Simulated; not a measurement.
# BeHBr+ (doublet): one geometry, many settings

Aim: run BeHBr+ (doublet) at one geometry under a spread of methods and options, and see what each costs and gives.

Method: the settings change from run to run; program: unnamed code, Gaussian basis.

44 further runs of the same task are left out: 17 for a known fault of the program, 10 that didn't finish, 17 set aside as unsound or not needed. Runs told in other sessions of the task aren't counted.

### 1 The geometry

The geometry is a PBE0/def2-TZVP stationary point (not a proven minimum) of the parent state, kept for this charge and spin. No spin-orbit coupling is included. The filled d shell of Br may be among the frozen orbitals whatever the setting's name suggests.

3 atoms, charge 1, spin multiplicity 2.

Atoms are counted from 1 here; the program's logs count them from 0.

Bond lengths: Br1–Be2 2.083 Å, Be2–H3 1.539 Å. Angles: Br1–Be2–H3 69.7°.

### 2 CASCI(5,6)/STO-3G

Contents of in.yaml:

```yaml
crystal:
  periodic: [false, false, false]
  atoms:
    - {symbol: Br, position_ang: [0.000000, 0.011131, 0.226374]}
    - {symbol: Be, position_ang: [0.000000, -0.239372, -1.841083]}
    - {symbol: H, position_ang: [0.000000, 1.257889, -1.484206]}
basis:
  gaussian: {orbitals: STO-3G}
total_charge: 1
magnetization: {spin_polarized: false, initial_magnetization: 1}
correlation: {active_space: {window: {electrons: 5, orbitals: 6}, fixed_orbitals: true}}
```

On the command line:

```
$ dft run in.yaml --threads 1 --pin off --events-out ev --progress --plain --max-ram 2393MiB
```

Log:

```text
Functional definition: HF
  name "HF"
  cite "Fock, Z. Phys. 61, 126 (1930) doi:10.1007/BF01340294"
  parent pbe
  exchange = exact_x
  correlation = 0
246 factors; integrals over basis functions are off by at most 1.9e-3 eV
mean field evaluation 1: about -69640.8444 eV, gradient 1.6e1 eV
mean field evaluation 2: about -69640.8971 eV, gradient 1.6e1 eV
mean field evaluation 4: about -69643.7647 eV, gradient 1.8e0 eV
mean field evaluation 8: about -69643.8186 eV, gradient 2.7e-1 eV
mean field evaluation 16: about -69641.9761 eV, gradient 1.2e0 eV
mean field evaluation 32: about -69643.6790 eV, gradient 2.6e0 eV
mean field -69643.82318048 eV, -2559.3632956037 hartree, gradient 3.0e-6 eV, S^2 0.750000; 3 other end points of the search recorded, 0 dependent functions left out
reference -69643.82318048 eV, -2559.3632956037 hartree; 20, 19 occupied and 4, 5 virtual orbitals, 246 factors
state -69644.24924765 eV, -2559.3789532835 hartree
Total energy: -69644.24924765 eV, -2559.3789532835 hartree
```

It took 0.21 s on 1 thread of AMD EPYC 7B13, shared host.

From the report: 152 determinants; active occupations 1.99, 1.97, 1.00, 0.02, 0.01, 0.01.

### 3 MRCISD+Q(9,5)/cc-pVDZ

Edit in.yaml of step 2 so:

```diff
@@ -7,5 +7,6 @@
 basis:
-  gaussian: {orbitals: STO-3G}
+  gaussian: {orbitals: cc-pVDZ}
 total_charge: 1
 magnetization: {spin_polarized: false, initial_magnetization: 1}
-correlation: {active_space: {window: {electrons: 5, orbitals: 6}, fixed_orbitals: true}}
+correlation: {method: fic_mrcisd_q, electrons: outside_noble_gas, active_space: {window: {electrons: 9, orbitals: 5}}}
+scf: {lower_state_search: light}
```

Same command.

Log (excerpt; [...] marks lines left out):

```text
Functional definition: HF
  name "HF"
  cite "Fock, Z. Phys. 61, 126 (1930) doi:10.1007/BF01340294"
  parent pbe
[...]
487 factors; integrals over basis functions are off by at most 1.0e-3 eV
[...]
mean field -70402.47717660 eV, -2587.2433157269 hartree, gradient 1.9e-6 eV, S^2 0.750000; 2 other end points of the search recorded, 0 dependent functions left out
reference -70402.47717660 eV, -2587.2433157269 hartree; 20, 19 occupied and 26, 27 virtual orbitals, 487 factors
state -70402.47717660 eV, -2587.2433157270 hartree
contracted CI cycle   1: correlation 0.00000000 eV, 0.0000000000 hartree, residual 1.59e1 eV
contracted CI cycle   2: correlation -4.14701171 eV, -0.1523998695 hartree, residual 2.63e0 eV
contracted CI cycle   3: correlation -4.30761323 eV, -0.1583018663 hartree, residual 7.03e-1 eV
contracted CI cycle   4: correlation -4.31978465 eV, -0.1587491580 hartree, residual 1.74e-1 eV
contracted CI cycle   5: correlation -4.32062515 eV, -0.1587800458 hartree, residual 5.65e-2 eV
contracted CI cycle   6: correlation -4.32070788 eV, -0.1587830858 hartree, residual 1.54e-2 eV
contracted CI cycle   7: correlation -4.32071421 eV, -0.1587833185 hartree, residual 4.98e-3 eV
contracted CI cycle   8: correlation -4.32071494 eV, -0.1587833454 hartree, residual 1.81e-3 eV
contracted CI cycle   9: correlation -4.32071503 eV, -0.1587833488 hartree, residual 5.62e-4 eV
contracted CI cycle  10: correlation -4.32071504 eV, -0.1587833491 hartree, residual 1.70e-4 eV
state -70402.47717660 eV, -2587.2433157270 hartree; corrected -70407.18207283 eV, -2587.4162174744 hartree
Total energy: -70407.18207283 eV, -2587.4162174744 hartree
```

It took 1.3 s on 1 thread of AMD EPYC 7B13, shared host.

From the report: 4 determinants; active occupations 2.00, 2.00, 2.00, 2.00, 1.00.

### 4 NEVPT4(SD)(3,3)/cc-pVDZ

Edit in.yaml of step 3 so:

```diff
@@ -10,3 +10,2 @@
 magnetization: {spin_polarized: false, initial_magnetization: 1}
-correlation: {method: fic_mrcisd_q, electrons: outside_noble_gas, active_space: {window: {electrons: 9, orbitals: 5}}}
-scf: {lower_state_search: light}
+correlation: {method: fic_nevpt4_sd, electrons: outside_noble_gas, active_space: {window: {electrons: 3, orbitals: 3}}}
```

Launched as before.

Log:

```text
Functional definition: HF
  name "HF"
  cite "Fock, Z. Phys. 61, 126 (1930) doi:10.1007/BF01340294"
  parent pbe
  exchange = exact_x
  correlation = 0
487 factors; integrals over basis functions are off by at most 1.0e-3 eV
mean field evaluation 1: about -70400.1972 eV, gradient 2.1e1 eV
mean field evaluation 2: about -70400.2303 eV, gradient 2.1e1 eV
mean field evaluation 4: about -70402.4504 eV, gradient 1.4e0 eV
mean field evaluation 8: about -70402.4768 eV, gradient 1.4e-1 eV
mean field evaluation 16: about -70391.4687 eV, gradient 1.1e1 eV
mean field evaluation 32: about -70400.8341 eV, gradient 2.0e0 eV
mean field -70402.47717660 eV, -2587.2433157269 hartree, gradient 1.9e-6 eV, S^2 0.750000; 2 other end points of the search recorded, 0 dependent functions left out
reference -70402.47717660 eV, -2587.2433157269 hartree; 20, 19 occupied and 26, 27 virtual orbitals, 487 factors
state -70402.84011384 eV, -2587.2566534245 hartree
state -70402.84011384 eV, -2587.2566534245 hartree; corrected -70407.12824719 eV, -2587.4142394186 hartree
Total energy: -70407.12824719 eV, -2587.4142394186 hartree
```

Run time: 2.1 s. Hardware: 1 thread of AMD EPYC 7B13, shared host.

From the report: 9 determinants; active occupations 1.97, 1.00, 0.03.

### 5 BCCD(T) on ROHF/aug-cc-pVDZ

Contents of in.yaml:

```yaml
crystal:
  periodic: [false, false, false]
  atoms:
    - {symbol: Br, position_ang: [0.000000, 0.011131, 0.226374]}
    - {symbol: Be, position_ang: [0.000000, -0.239372, -1.841083]}
    - {symbol: H, position_ang: [0.000000, 1.257889, -1.484206]}
basis:
  gaussian: {orbitals: aug-cc-pVDZ, fitting: {mean_field: def2-universal-jkfit}}
total_charge: 1
magnetization: {spin_polarized: false, initial_magnetization: 1}
correlation: {method: bccd_t, electrons: outside_noble_gas}
accuracy: high
```

Same command.

Log (excerpt; [...] marks lines left out):

```text
Functional definition: HF
  name "HF"
  cite "Fock, Z. Phys. 61, 126 (1930) doi:10.1007/BF01340294"
  parent pbe
[...]
335 factors; integrals over basis functions are off by at most 5.2e-1 eV
[...]
mean field -70402.53393850 eV, -2587.2454016884 hartree, gradient 8.9e-8 eV, S^2 0.750000; 4 other end points of the search recorded, 0 dependent functions left out
[...]
determinant -70402.53393850 eV, -2587.2454016884 hartree, with singles and doubles -70407.31351683 eV, -2587.4210479525 hartree
determinant -70400.48722831 eV, -2587.1701864762 hartree, with singles and doubles -70405.10754337 eV, -2587.3399799228 hartree
determinant -70399.67836169 eV, -2587.1404611761 hartree, with singles and doubles -70404.66555037 eV, -2587.3237369799 hartree
determinant -70399.49727246 eV, -2587.1338062697 hartree, with singles and doubles -70404.33011219 eV, -2587.3114098539 hartree
15 core orbitals not correlated: weight in the atoms' cores, before any rotation towards them, 1.000 or more for the frozen orbitals, at most 0.000 for the correlated occupied ones
reference -70402.53393850 eV, -2587.2454016884 hartree; 5, 4 occupied and 48, 49 virtual orbitals, 335 factors
second order -4.21014193 eV of doubles, -0.08667141 eV of singles
cycle   1  -4.75979915 eV  change   -1.6e-1 eV  update   2.1e-2
[...]
cycle  25  -4.76868474 eV  change   4.7e-12 eV  update   1.0e-9
perturbative correction -0.17894152 eV, -0.0065759796 hartree
Total energy: -70407.48156476 eV, -2587.4272235999 hartree
```

Run time: 6.5 s. Hardware: 1 thread of AMD EPYC 7B13, shared host.

From the report: correlation -4.9476 eV; largest double amplitude 0.04.

### 6 BCCD(T) on ROHF/def2-mTZVP

Edit in.yaml of step 5 so:

```diff
@@ -7,3 +7,3 @@
 basis:
-  gaussian: {orbitals: aug-cc-pVDZ, fitting: {mean_field: def2-universal-jkfit}}
+  gaussian: {orbitals: def2-mTZVP}
 total_charge: 1
@@ -11,2 +11,2 @@
 correlation: {method: bccd_t, electrons: outside_noble_gas}
-accuracy: high
+scf: {lower_state_search: light}
```

The command is unchanged.

Log (excerpt; [...] marks lines left out):

```text
Functional definition: HF
  name "HF"
  cite "Fock, Z. Phys. 61, 126 (1930) doi:10.1007/BF01340294"
  parent pbe
[...]
502 factors; integrals over basis functions are off by at most 4.1e-4 eV
[...]
mean field -70402.90017113 eV, -2587.2588604895 hartree, gradient 5.8e-6 eV, S^2 0.750000; 3 other end points of the search recorded, 0 dependent functions left out
[...]
determinant -70402.90017113 eV, -2587.2588604895 hartree, with singles and doubles -70407.50085869 eV, -2587.4279326385 hartree
determinant -70400.94219978 eV, -2587.1869063692 hartree, with singles and doubles -70405.39195607 eV, -2587.3504318970 hartree
determinant -70400.04776129 eV, -2587.1540363613 hartree, with singles and doubles -70404.99490048 eV, -2587.3358403730 hartree
15 core orbitals not correlated: weight in the atoms' cores, before any rotation towards them, 1.000 or more for the frozen orbitals, at most 0.000 for the correlated occupied ones
reference -70402.90017113 eV, -2587.2588604895 hartree; 5, 4 occupied and 30, 31 virtual orbitals, 502 factors
second order -4.05020867 eV of doubles, -0.07280131 eV of singles
cycle   1  -4.58320260 eV  change   -2.2e-1 eV  update   1.8e-2
[...]
cycle  11  -4.59398811 eV  change    9.2e-7 eV  update   6.5e-6
perturbative correction -0.16989275 eV, -0.0062434432 hartree
Total energy: -70407.66405199 eV, -2587.4339298820 hartree
```

Wall time 3.4 s (1 thread of AMD EPYC 7B13, shared host).

From the report: correlation -4.7639 eV; largest double amplitude 0.04.

### 7 BCCD on ROHF/cc-pVDZ

Edit in.yaml of step 6 so:

```diff
@@ -7,6 +7,6 @@
 basis:
-  gaussian: {orbitals: def2-mTZVP}
+  gaussian: {orbitals: cc-pVDZ, point_charges: [{charge: -1.00, position_ang: [2.778, -0.628, -0.615]}]}
 total_charge: 1
 magnetization: {spin_polarized: false, initial_magnetization: 1}
-correlation: {method: bccd_t, electrons: outside_noble_gas}
+correlation: {method: bccd, electrons: outside_noble_gas}
 scf: {lower_state_search: light}
```

The command is unchanged.

Log (excerpt; [...] marks lines left out):

```text
Functional definition: HF
  name "HF"
  cite "Fock, Z. Phys. 61, 126 (1930) doi:10.1007/BF01340294"
  parent pbe
[...]
487 factors; integrals over basis functions are off by at most 1.0e-3 eV
[...]
mean field -70407.12576469 eV, -2587.4141481883 hartree, gradient 2.9e-6 eV, S^2 0.750000; 3 other end points of the search recorded, 0 dependent functions left out
[...]
determinant -70407.12576469 eV, -2587.4141481883 hartree, with singles and doubles -70411.72931139 eV, -2587.5833254095 hartree
determinant -70405.74742100 eV, -2587.3634949923 hartree, with singles and doubles -70410.19588669 eV, -2587.5269730911 hartree
determinant -70404.42728009 eV, -2587.3149807085 hartree, with singles and doubles -70409.27289727 eV, -2587.4930538555 hartree
15 core orbitals not correlated: weight in the atoms' cores, before any rotation towards them, 1.000 or more for the frozen orbitals, at most 0.000 for the correlated occupied ones
reference -70407.12576469 eV, -2587.4141481883 hartree; 5, 4 occupied and 26, 27 virtual orbitals, 487 factors
second order -4.00977157 eV of doubles, -0.08570894 eV of singles
cycle   1  -4.59446876 eV  change    9.1e-3 eV  update   1.2e-2
[...]
cycle  12  -4.59172437 eV  change   -8.9e-7 eV  update   8.6e-6
Total energy: -70411.71748905 eV, -2587.5828909465 hartree
```

Run time: 2.2 s. Hardware: 1 thread of AMD EPYC 7B13, shared host.

From the report: correlation -4.5917 eV; largest double amplitude 0.04.

### 8 CCSD(T) on UHF/cc-pVDZ

Contents of in.yaml:

```yaml
crystal:
  periodic: [false, false, false]
  atoms:
    - {symbol: Br, position_ang: [0.000000, 0.011131, 0.226374]}
    - {symbol: Be, position_ang: [0.000000, -0.239372, -1.841083]}
    - {symbol: H, position_ang: [0.000000, 1.257889, -1.484206]}
basis:
  gaussian: {orbitals: cc-pVDZ}
total_charge: 1
magnetization: {spin_polarized: true, initial_magnetization: 1}
correlation: {method: ccsd_t, electrons: valence, diis_vectors: 2}
output: {forces: true}
```

Launched as before.

Log (excerpt; [...] marks lines left out):

```text
Functional definition: HF
  name "HF"
  cite "Fock, Z. Phys. 61, 126 (1930) doi:10.1007/BF01340294"
  parent pbe
[...]
487 factors; integrals over basis functions are off by at most 1.0e-3 eV
[...]
mean field -70402.61541168 eV, -2587.2483957727 hartree, gradient 1.5e-6 eV, S^2 0.764049; 10 other end points of the search recorded, 0 dependent functions left out
determinant -70402.61541168 eV, -2587.2483957727 hartree, with singles and doubles -70407.41289828 eV, -2587.4247001533 hartree
determinant -70400.55369472 eV, -2587.1726290716 hartree, with singles and doubles -70405.18077891 eV, -2587.3426712795 hartree
determinant -70400.52869994 eV, -2587.1717105307 hartree, with singles and doubles -70405.18833128 eV, -2587.3429488238 hartree
determinant -70400.51739109 eV, -2587.1712949380 hartree, with singles and doubles -70405.21060309 eV, -2587.3437672979 hartree
[...]
9 core orbitals not correlated: weight in the atoms' cores, before any rotation towards them, 1.000 or more for the frozen orbitals, at most 0.000 for the correlated occupied ones
reference -70402.61541168 eV, -2587.2483957727 hartree; 11, 10 occupied and 26, 27 virtual orbitals, 487 factors
second order -4.31199577 eV of doubles, -0.00000000 eV of singles
cycle   1  -4.79836791 eV  change   -8.8e-4 eV  update   2.3e-3
[...]
cycle  14  -4.79980658 eV  change    8.8e-7 eV  update   8.6e-7
perturbative correction -0.14492833 eV, -0.0053260181 hartree
[...]
Total energy: -70407.56014660 eV, -2587.4301114290 hartree
Atom 0 at     0.000000     0.011131     0.226374 Å, force    -0.000000    -0.427597    -1.166269 eV/Å
Atom 1 at     0.000000    -0.239372    -1.841083 Å, force    -0.000000     1.075429     1.715992 eV/Å
Atom 2 at     0.000000     1.257889    -1.484206 Å, force    -0.000000    -0.647832    -0.549723 eV/Å
Dipole moment:     0.000000    -0.345358    -1.517685 e Å
```

Run time: 12 s. Hardware: 1 thread of AMD EPYC 7B13, shared host.

From the report: ⟨S²⟩ of the determinant 0.764 (pure doublet: 0.75); correlation -4.9447 eV; T1 0.017; largest double amplitude 0.05.

### 9 BCCD on ROHF/aug-cc-pVDZ

Contents of in.yaml:

```yaml
crystal:
  periodic: [false, false, false]
  atoms:
    - {symbol: Br, position_ang: [0.000000, 0.011131, 0.226374]}
    - {symbol: Be, position_ang: [0.000000, -0.239372, -1.841083]}
    - {symbol: H, position_ang: [0.000000, 1.257889, -1.484206]}
basis:
  gaussian: {orbitals: aug-cc-pVDZ}
total_charge: 1
magnetization: {spin_polarized: false, initial_magnetization: 1}
correlation: {method: bccd, electrons: outside_noble_gas, diis_vectors: 12}
output: {forces: true}
```

Same command.

Log (excerpt; [...] marks lines left out):

```text
Functional definition: HF
  name "HF"
  cite "Fock, Z. Phys. 61, 126 (1930) doi:10.1007/BF01340294"
  parent pbe
[...]
686 factors; integrals over basis functions are off by at most 7.3e-4 eV
[...]
mean field -70402.53563748 eV, -2587.2454641248 hartree, gradient 8.9e-6 eV, S^2 0.750000; 4 other end points of the search recorded, 0 dependent functions left out
[...]
determinant -70402.53563748 eV, -2587.2454641248 hartree, with singles and doubles -70407.31638842 eV, -2587.4211534812 hartree
determinant -70400.48803397 eV, -2587.1702160837 hartree, with singles and doubles -70405.11004075 eV, -2587.3400716999 hartree
determinant -70399.67946233 eV, -2587.1405016239 hartree, with singles and doubles -70404.66794197 eV, -2587.3238248695 hartree
determinant -70399.49841064 eV, -2587.1338480970 hartree, with singles and doubles -70404.33249838 eV, -2587.3114975450 hartree
15 core orbitals not correlated: weight in the atoms' cores, before any rotation towards them, 1.000 or more for the frozen orbitals, at most 0.000 for the correlated occupied ones
reference -70402.53563748 eV, -2587.2454641248 hartree; 5, 4 occupied and 48, 49 virtual orbitals, 686 factors
second order -4.21262911 eV of doubles, -0.08668009 eV of singles
cycle   1  -4.75929941 eV  change   -1.6e-1 eV  update   2.1e-2
[...]
cycle  14  -4.76839387 eV  change   -1.4e-8 eV  update   5.5e-7
[...]
Total energy: -70407.30403135 eV, -2587.4206993675 hartree
Atom 0 at     0.000000     0.011131     0.226374 Å, force    -0.000000    -0.438512    -1.029234 eV/Å
Atom 1 at     0.000000    -0.239372    -1.841083 Å, force     0.000000     1.093690     1.618709 eV/Å
Atom 2 at     0.000000     1.257889    -1.484206 Å, force    -0.000000    -0.655177    -0.589475 eV/Å
Dipole moment:     0.000000    -0.373598    -1.546809 e Å
```

It took 12 s on 1 thread of AMD EPYC 7B13, shared host; peak memory 0.35 GiB.

From the report: correlation -4.7684 eV; largest double amplitude 0.04.

### 10 MP2 on UHF/def2-SVP

Contents of in.yaml:

```yaml
crystal:
  periodic: [false, false, false]
  atoms:
    - {symbol: Br, position_ang: [0.000000, 0.011131, 0.226374]}
    - {symbol: Be, position_ang: [0.000000, -0.239372, -1.841083]}
    - {symbol: H, position_ang: [0.000000, 1.257889, -1.484206]}
basis:
  gaussian: {orbitals: def2-SVP, fitting: {mean_field: def2-universal-jkfit}}
total_charge: 1
magnetization: {spin_polarized: true, initial_magnetization: 1}
correlation: {method: mp2, electrons: valence}
accuracy: high
output: {forces: true}
```

The command is unchanged.

Log (excerpt; [...] marks lines left out):

```text
Functional definition: HF
  name "HF"
  cite "Fock, Z. Phys. 61, 126 (1930) doi:10.1007/BF01340294"
  parent pbe
[...]
335 factors; integrals over basis functions are off by at most 4.4e-1 eV
[...]
mean field -70394.24323938 eV, -2586.9407241155 hartree, gradient 1.2e-8 eV, S^2 0.761777; 6 other end points of the search recorded, 0 dependent functions left out
9 core orbitals not correlated: weight in the atoms' cores, before any rotation towards them, 1.000 or more for the frozen orbitals, at most 0.000 for the correlated occupied ones
reference -70394.24323938 eV, -2586.9407241155 hartree; 11, 10 occupied and 26, 27 virtual orbitals, 335 factors
second order -6.90092066 eV of doubles, -0.00000000 eV of singles
[...]
Total energy: -70401.14416004 eV, -2587.1943282721 hartree
Atom 0 at     0.000000     0.011131     0.226374 Å, force     0.000000    -0.340245    -1.015110 eV/Å
Atom 1 at     0.000000    -0.239372    -1.841083 Å, force    -0.000000     0.947471     1.459827 eV/Å
Atom 2 at     0.000000     1.257889    -1.484206 Å, force     0.000000    -0.607226    -0.444718 eV/Å
Dipole moment:    -0.000000    -0.340887    -1.687696 e Å
```

Run time: 2 s. Hardware: 1 thread of AMD EPYC 7B13, shared host.

From the report: ⟨S²⟩ of the determinant 0.762 (pure doublet: 0.75).

### 11 All runs side by side

Where basis and cores are those of an earlier UCCSDT(Q)/cc-pVDZ run (-70407.2345 eV), and the records show the same count of frozen orbitals and kind of state, the miss against it is given; a blank cell means that this couldn't be shown.

```csv
level,correlated,functions,energy (eV),from UCCSDT(Q) (meV),time
"CASCI(5,6)/STO-3G",,24,-69644.2492,,0.21 s
"MRCISD+Q(9,5)/cc-pVDZ",outside noble gas,46,-70407.1821,52.4,1.3 s
"NEVPT4(SD)(3,3)/cc-pVDZ",outside noble gas,46,-70407.1282,106.3,2.1 s
BCCD(T) on ROHF/aug-cc-pVDZ,outside noble gas,68,-70407.4816,,6.5 s
BCCD(T) on ROHF/def2-mTZVP,outside noble gas,50,-70407.6641,,3.4 s
BCCD on ROHF/cc-pVDZ (beside a point charge),outside noble gas,46,-70411.7175,,2.2 s
CCSD(T) on UHF/cc-pVDZ,valence,46,-70407.5601,,12 s
BCCD on ROHF/aug-cc-pVDZ,outside noble gas,68,-70407.3040,,12 s
MP2 on UHF/def2-SVP,valence,46,-70401.1442,,2 s
```

### 12 Outcome

| quantity | value |
| --- | --- |
| runs | 9 |
| quickest | CASCI(5,6)/STO-3G, 0.21 s |
| slowest | CCSD(T) on UHF/cc-pVDZ, 12 s |

In words: Total energies in different bases, with other cores or another treatment of relativity can't be set against each other. «valence» and «outside noble gas» are the program's key words; the logs give how many orbitals each freezes, and for Ga to Kr the 3d shell needn't follow the word's plain sense. CCSD(T) on UHF/cc-pVDZ took 60 times as long as CASCI(5,6)/STO-3G; the jobs differ in more than the method. Among the correlated runs with a miss given, it spans +52 to +106 meV.
